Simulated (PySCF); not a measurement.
**C2F6 (hexafluoroethane): B3LYP/6-31G(d) (spherical functions)**

Aim: the energy change on altering one bond length of C2F6 (hexafluoroethane) at B3LYP/6-31G* (spherical functions), from 2 runs. Input form: a Python script.

The calculation is run with PySCF 2.14.0.

2 further runs of the same task are left out: 2 set aside as unsound or not needed.

**1. Starting point**

C2F6: 8 atoms, total charge 0, spin state singlet. As SMILES, `FC(F)(F)C(F)(F)F`. Geometry: relaxed at PBE0-D4/def2-TZVP.

Bond lengths: F1–C2 1.325 Å, C2–F3 1.325 Å, C2–F4 1.325 Å, C2–C5 1.549 Å, C5–F6 1.325 Å, C5–F7 1.325 Å, C5–F8 1.325 Å. Some angles: F1–C2–F3 109.1°, F1–C2–F4 109.1°, F1–C2–C5 109.8°, F3–C2–F4 109.1°, F3–C2–C5 109.8°, F4–C2–C5 109.8°, C2–C5–F6 109.8°, C2–C5–F7 109.8°, C2–C5–F8 109.8°, F6–C5–F7 109.1°.

**2. A single-point energy at B3LYP/6-31G(d) (spherical functions)**

File job.py:

```python
from pyscf import gto, dft

system = gto.M(
    atom=[
    ('F', (1.065570, -0.767260, 1.152000)),
    ('C', (0.662650, -0.397300, -0.054910)),
    ('F', (1.596070, 0.361280, -0.610920)),
    ('F', (0.478560, -1.476610, -0.801220)),
    ('C', (-0.662670, 0.397270, 0.054890)),
    ('F', (-0.477000, 1.479670, 0.796360)),
    ('F', (-1.068680, 0.762200, -1.152500)),
    ('F', (-1.594500, -0.359250, 0.616310)),
],
    basis='6-31g*',
    max_memory=1860,
    verbose=4,
)

myscf = dft.RKS(system)
myscf.xc = 'b3lyp'
myscf.conv_tol = 1e-10
myscf.grids.level = 5
myscf.kernel()
if not myscf.converged:
    myscf = myscf.newton().run(myscf.mo_coeff, myscf.mo_occ)

etot = myscf.e_tot
print('E = %.10f Eh' % etot)
```

On the command line:

```sh
$ OMP_NUM_THREADS=1 python job.py
```

The log of the run:

```text
PySCF version 2.14.0

[INPUT] num. atoms = 8
[INPUT] num. electrons = 66
[INPUT] charge = 0
[INPUT] spin (= nelec alpha-beta = 2S) = 0
[INPUT] symmetry False subgroup None
[INPUT] Mole.unit = angstrom
[INPUT] Symbol           X                Y                Z      unit          X                Y                Z       unit  Magmom
[INPUT]  1 F      1.065570000000  -0.767260000000   1.152000000000 AA    2.013635466553  -1.449911266334   2.176964495499 Bohr   0.0
[INPUT]  2 C      0.662650000000  -0.397300000000  -0.054910000000 AA    1.252227016443  -0.750788189290  -0.103764861500 Bohr   0.0
[INPUT]  3 F      1.596070000000   0.361280000000  -0.610920000000 AA    3.016135175635   0.682720254283  -1.154471484019 Bohr   0.0
[INPUT]  4 F      0.478560000000  -1.476610000000  -0.801220000000 AA    0.904347334172  -2.790388492794  -1.514086365524 Bohr   0.0
[INPUT]  5 C     -0.662670000000   0.397270000000   0.054890000000 AA   -1.252264810966   0.750731497506   0.103727066977 Bohr   0.0
[INPUT]  6 F     -0.477000000000   1.479670000000   0.796360000000 AA   -0.901399361418   2.796171054735   1.504902296559 Bohr   0.0
[INPUT]  7 F     -1.068680000000   0.762200000000  -1.152500000000 AA   -2.019512514800   1.440349252143  -2.177909358561 Bohr   0.0
[INPUT]  8 F     -1.594500000000  -0.359250000000   0.616310000000 AA   -3.013168305619  -0.678884110250   1.164657107831 Bohr   0.0

nuclear repulsion = 464.042412078366
number of shells = 48
number of NR pGTOs = 216
number of NR cGTOs = 112
basis = 6-31g*
ecp = {}

******** <class 'pyscf.dft.rks.RKS'> ********
method = RKS
initial guess = minao
damping factor = 0
level_shift factor = 0
DIIS = <class 'pyscf.scf.diis.CDIIS'>
diis_start_cycle = 1
diis_space = 8
diis_damp = 0
SCF conv_tol = 1e-10
SCF conv_tol_grad = None
SCF max_cycles = 50
direct_scf = True
direct_scf_tol = 1e-13
XC library pyscf.dft.libxc version 7.0.0
    S. Lehtola, C. Steigemann, M. J.T. Oliveira, and M. A.L. Marques.,  SoftwareX 7, 1–5 (2018)
XC functionals = b3lyp
    P. J. Stephens, F. J. Devlin, C. F. Chabalowski, and M. J. Frisch.,  J. Phys. Chem. 98, 11623 (1994)
radial grids:
    Treutler-Ahlrichs [JCP 102, 346 (1995); DOI:10.1063/1.469408] (M4) radial grids

becke partition: Becke, JCP 88, 2547 (1988); DOI:10.1063/1.454033
pruning grids: <function nwchem_prune>
grids dens level: 5
symmetrized grids: False
atomic radii adjust function: <function treutler_atomic_radii_adjust>
small_rho_cutoff = 0
Set gradient conv threshold to 1e-05
Initial guess from minao.
tot grids = 349224
init E= -676.524978477948
  HOMO = -0.363682989397025  LUMO = 0.0998293024184178  gap/eV = 12.61281
cycle= 1 E= -674.957264134694  delta_E= 1.57  |g|= 1.32  |ddm|= 2.92
  HOMO = -0.365899230881144  LUMO = 0.0189085103008452  gap/eV = 10.47115
cycle= 2 E= -674.453445366009  delta_E= 0.504  |g|= 2.26  |ddm|= 1.92
  HOMO = -0.378761902339018  LUMO = 0.102234071297147  gap/eV = 13.08857
cycle= 3 E= -675.247269121037  delta_E= -0.794  |g|= 0.0338  |ddm|= 1.24
  HOMO = -0.385848912287391  LUMO = 0.0970078394476364  gap/eV = 13.13920
cycle= 4 E= -675.247448295431  delta_E= -0.000179  |g|= 0.0126  |ddm|= 0.0403
  HOMO = -0.383097614817711  LUMO = 0.100286744579912  gap/eV = 13.15356
cycle= 5 E= -675.247479488547  delta_E= -3.12e-05  |g|= 0.00201  |ddm|= 0.0114
  HOMO = -0.383412585977979  LUMO = 0.0999351754248857  gap/eV = 13.15256
cycle= 6 E= -675.24748018342  delta_E= -6.95e-07  |g|= 0.000264  |ddm|= 0.00122
  HOMO = -0.383402253643697  LUMO = 0.099942060522524  gap/eV = 13.15247
cycle= 7 E= -675.247480194205  delta_E= -1.08e-08  |g|= 5.83e-05  |ddm|= 0.000197
  HOMO = -0.383409141296789  LUMO = 0.0999350455261414  gap/eV = 13.15247
cycle= 8 E= -675.247480194872  delta_E= -6.67e-10  |g|= 1.31e-05  |ddm|= 4.97e-05
  HOMO = -0.383409113947706  LUMO = 0.099934986401511  gap/eV = 13.15246
cycle= 9 E= -675.247480194892  delta_E= -2.02e-11  |g|= 3.76e-06  |ddm|= 1.03e-05
  HOMO = -0.383408944221365  LUMO = 0.0999351892303665  gap/eV = 13.15246
Extra cycle  E= -675.247480194892  delta_E= 4.55e-13  |g|= 5.78e-06  |ddm|= 5.86e-06
converged SCF energy = -675.247480194892
E = -675.2474801949 Eh
```

Wall time 89 s (1 thread of Intel Xeon at 2.50GHz (Skylake/Cascade Lake), shared host); peak memory 0.61 GiB.

**3. The distorted shape at the same level**

File calc.py:

```python
from pyscf import gto, dft

mol = gto.Mole()
mol.atom = '''
F        1.157617      -0.227594       1.525163
C        0.754697       0.142366       0.318253
F        1.688117       0.900946      -0.237757
F        0.478560      -1.476610      -0.801220
C       -0.570623       0.936936       0.428053
F       -0.384953       2.019336       1.169523
F       -0.976633       1.301866      -0.779337
F       -1.502453       0.180416       0.989473
'''
mol.spin = 0
mol.max_memory = 1860
mol.basis = '6-31g*'
mol.verbose = 4
mol.build()

calc0 = dft.RKS(mol, xc='b3lyp')
calc0.grids.level = 5
calc0.conv_tol = 1e-10
calc0.kernel()
if not calc0.converged:
    calc0 = calc0.newton().run(calc0.mo_coeff, calc0.mo_occ)

etot = calc0.e_tot
print('E(%s) = %.9f' % ('B3LYP', etot))
```

On the command line:

```sh
$ OMP_NUM_THREADS=1 python calc.py
```

The log of the run:

```text
PySCF version 2.14.0

[INPUT] num. atoms = 8
[INPUT] num. electrons = 66
[INPUT] charge = 0
[INPUT] spin (= nelec alpha-beta = 2S) = 0
[INPUT] symmetry False subgroup None
[INPUT] Mole.unit = angstrom
[INPUT] Symbol           X                Y                Z      unit          X                Y                Z       unit  Magmom
[INPUT]  1 F      1.157617000000  -0.227594000000   1.525163000000 AA    2.187579087141  -0.430090327594   2.882140365320 Bohr   0.0
[INPUT]  2 C      0.754697000000   0.142366000000   0.318253000000 AA    1.426170637031   0.269032749450   0.601411008321 Bohr   0.0
[INPUT]  3 F      1.688117000000   0.900946000000  -0.237757000000 AA    3.190078796222   1.702541193022  -0.449295614198 Bohr   0.0
[INPUT]  4 F      0.478560000000  -1.476610000000  -0.801220000000 AA    0.904347334172  -2.790388492794  -1.514086365524 Bohr   0.0
[INPUT]  5 C     -0.570623000000   0.936936000000   0.428053000000 AA   -1.078321190378   1.770552436245   0.808902936798 Bohr   0.0
[INPUT]  6 F     -0.384953000000   2.019336000000   1.169523000000 AA   -0.727455740830   3.815991993475   2.210078166380 Bohr   0.0
[INPUT]  7 F     -0.976633000000   1.301866000000  -0.779337000000 AA   -1.845568894212   2.460170190883  -1.472733488740 Bohr   0.0
[INPUT]  8 F     -1.502453000000   0.180416000000   0.989473000000 AA   -2.839224685031   0.340936828490   1.869832977652 Bohr   0.0

nuclear repulsion = 440.564125554224
number of shells = 48
number of NR pGTOs = 216
number of NR cGTOs = 112
basis = 6-31g*
ecp = {}

******** <class 'pyscf.dft.rks.RKS'> ********
method = RKS
initial guess = minao
damping factor = 0
level_shift factor = 0
DIIS = <class 'pyscf.scf.diis.CDIIS'>
diis_start_cycle = 1
diis_space = 8
diis_damp = 0
SCF conv_tol = 1e-10
SCF conv_tol_grad = None
SCF max_cycles = 50
direct_scf = True
direct_scf_tol = 1e-13
XC library pyscf.dft.libxc version 7.0.0
    S. Lehtola, C. Steigemann, M. J.T. Oliveira, and M. A.L. Marques.,  SoftwareX 7, 1–5 (2018)
XC functionals = b3lyp
    P. J. Stephens, F. J. Devlin, C. F. Chabalowski, and M. J. Frisch.,  J. Phys. Chem. 98, 11623 (1994)
radial grids:
    Treutler-Ahlrichs [JCP 102, 346 (1995); DOI:10.1063/1.469408] (M4) radial grids

becke partition: Becke, JCP 88, 2547 (1988); DOI:10.1063/1.454033
pruning grids: <function nwchem_prune>
grids dens level: 5
symmetrized grids: False
atomic radii adjust function: <function treutler_atomic_radii_adjust>
small_rho_cutoff = 0
Set gradient conv threshold to 1e-05
[... 1 set-up line as earlier in the session ...]
tot grids = 349224
init E= -676.065869127934
  HOMO = -0.38574612833063  LUMO = -0.119600158434066  gap/eV = 7.24220
cycle= 1 E= -674.675629839824  delta_E= 1.39  |g|= 1.52  |ddm|=  2.8
  HOMO = -0.110162341557025  LUMO = -0.0644323696940132  gap/eV = 1.24438
cycle= 2 E= -667.189142240439  delta_E= 7.49  |g|= 6.13  |ddm|= 5.75
  HOMO = -0.38330290885433  LUMO = -0.181590004076538  gap/eV = 5.48889
cycle= 3 E= -674.88670358952  delta_E= -7.7  |g|= 1.24  |ddm|= 5.28
  HOMO = -0.232216781480233  LUMO = -0.104970694714892  gap/eV = 3.46254
cycle= 4 E= -674.954569467838  delta_E= -0.0679  |g|= 0.976  |ddm|= 1.26
  HOMO = -0.320701442499486  LUMO = -0.132008984768626  gap/eV = 5.13458
cycle= 5 E= -675.135178077614  delta_E= -0.181  |g|= 0.178  |ddm|= 0.582
  HOMO = -0.341448284141287  LUMO = -0.133110882218736  gap/eV = 5.66915
cycle= 6 E= -675.141541613711  delta_E= -0.00636  |g|= 0.0411  |ddm|= 0.126
  HOMO = -0.34536510731559  LUMO = -0.132029042127993  gap/eV = 5.80517
cycle= 7 E= -675.141871263952  delta_E= -0.00033  |g|= 0.00961  |ddm|= 0.0338
  HOMO = -0.345245210539699  LUMO = -0.132470411210302  gap/eV = 5.78990
cycle= 8 E= -675.141887057872  delta_E= -1.58e-05  |g|= 0.0026  |ddm|= 0.00639
  HOMO = -0.34516076154799  LUMO = -0.132470892645767  gap/eV = 5.78759
cycle= 9 E= -675.141888117766  delta_E= -1.06e-06  |g|= 0.000538  |ddm|= 0.00184
  HOMO = -0.345080708074949  LUMO = -0.132403025627095  gap/eV = 5.78725
cycle= 10 E= -675.141888169321  delta_E= -5.16e-08  |g|= 8.67e-05  |ddm|= 0.000472
  HOMO = -0.345099124315175  LUMO = -0.132419193198481  gap/eV = 5.78732
cycle= 11 E= -675.141888170656  delta_E= -1.33e-09  |g|= 4.33e-05  |ddm|= 8.2e-05
  HOMO = -0.345101154374149  LUMO = -0.132418833426959  gap/eV = 5.78738
cycle= 12 E= -675.141888170943  delta_E= -2.87e-10  |g|= 1.86e-05  |ddm|= 3.96e-05
  HOMO = -0.345099754444504  LUMO = -0.132416871715946  gap/eV = 5.78740
cycle= 13 E= -675.141888171001  delta_E= -5.78e-11  |g|= 4.16e-06  |ddm|= 1.42e-05
  HOMO = -0.345099018188529  LUMO = -0.132417363892232  gap/eV = 5.78736
Extra cycle  E= -675.14188817099  delta_E= 1.05e-11  |g|= 9.02e-06  |ddm|= 9.1e-06
converged SCF energy = -675.14188817099
E(B3LYP) = -675.141888171
```

It took 74 s on 1 thread of Intel Xeon at 2.50GHz (Skylake/Cascade Lake), shared host; peak memory 0.62 GiB.

**4. Results**

Level: B3LYP/6-31G* (spherical functions).

| quantity | value |
| --- | --- |
| first shape: total energy | -675.24748 Eh |
| first shape: dipole moment | 0.00 D |
| first shape: HOMO energy | -10.43 eV |
| first shape: LUMO energy | 2.72 eV |
| first shape: HOMO–LUMO gap | 13.15 eV |
| distorted shape: total energy | -675.14189 Eh |
| distorted shape: dipole moment | 2.50 D |
| distorted shape: HOMO energy | -9.39 eV |
| distorted shape: LUMO energy | -3.60 eV |
| distorted shape: HOMO–LUMO gap | 5.79 eV |
| energy change with the C2–F4 bond stretched from 1.325 to 1.988 Å | 2.873 eV |

**Reading.** With the C2–F4 bond stretched from 1.325 to 1.988 Å the energy rises by 2.87 eV (66 kcal/mol). The first shape isn't relaxed at this level, so the change isn't measured from a minimum. Mulliken charges (first shape) run from -0.27 on F1 to +0.80 on C2.
